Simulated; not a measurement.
Ge2W: band structure with r2SCAN

Ge2W:

```
W Ge
1.0
    -1.66000    1.66000    4.09600
     1.66000   -1.66000    4.09600
     1.66000    1.66000   -4.09600
W Ge
1 2
Direct
  0.00000 0.00000 0.00000
  0.66670 0.66670 0.00000
  0.33330 0.33330 0.00000
```

```json
{
 "Program": "unnamed code",
 "Task": "band structure",
 "Functional": "r2SCAN",
 "Potentials or basis": "built-in PAW",
 "Cutoff": "500 eV (not typed: the program's choice for these potentials)",
 "k mesh": "11 × 11 × 11",
 "Occupations": "fermi-dirac, width 0.05 eV",
 "Spin": "spin-orbit coupling, no magnetisation",
 "Path": "[[\"G\", \"X\", \"Y\", \"S\", \"G\", \"Z\", \"S1\", \"N\", \"P\", \"Y1\", \"Z\"], [\"X\", \"P\"]]",
 "Points for each segment of the path": "14"
}
```

```json
{"Pressure": "-0.5 GPa", "Largest force": "0.666 eV/Å", "Band gap on the k mesh": "none (metal or under the smearing width)"}
```

Forces on the atoms (eV/Å):
```
W    0.000  0.000  0.000
Ge   0.000  0.000 -0.666
Ge   0.000  0.000  0.666
```

Stress tensor (GPa, compression positive):
```
 0.05  0.00  0.00
 0.00  0.05  0.00
 0.00  0.00 -1.46
```

Levels at the corners of the path, in eV from the Fermi level:
| point | band 40 | band 41 | band 42 | band 43 | band 44 | band 45 |
| --- | --- | --- | --- | --- | --- | --- |
| Γ | -2.68 | 0.73 | 0.73 | 2.05 | 2.05 | 3.40 |
| X | -3.08 | -1.65 | -1.65 | 2.56 | 2.56 | 2.56 |
| Y | -2.95 | -2.14 | -2.14 | 1.67 | 1.67 | 2.17 |
| S | -2.45 | -0.02 | -0.02 | 1.89 | 1.89 | 3.56 |
| Γ | -2.68 | 0.73 | 0.73 | 2.05 | 2.05 | 3.40 |
| Z | -0.80 | -0.61 | -0.61 | -0.38 | -0.38 | 0.81 |
| S1 | -2.45 | -0.02 | -0.02 | 1.89 | 1.89 | 3.56 |
| N | -2.48 | -0.08 | -0.08 | 2.44 | 2.44 | 3.14 |
| P | -2.42 | -2.22 | -2.22 | -0.54 | -0.54 | 2.67 |
| Y1 | -2.95 | -2.14 | -2.14 | 1.67 | 1.67 | 2.17 |
| Z | -0.80 | -0.61 | -0.61 | -0.38 | -0.38 | 0.81 |
| X | -3.08 | -1.65 | -1.65 | 2.56 | 2.56 | 2.56 |
| P | -2.42 | -2.22 | -2.22 | -0.54 | -0.54 | 2.67 |

Run time: 2.5 min on 2 threads of Arm Neoverse V1, on a shared host, peak memory 0.99 GiB.

Caveat: the cell's inner coordinates are idealised or old, which leaves forces on the atoms; the PAW data sets come from PBE, with cores solved anew for the run's functional, which leaves a small shift of forces and pressure.
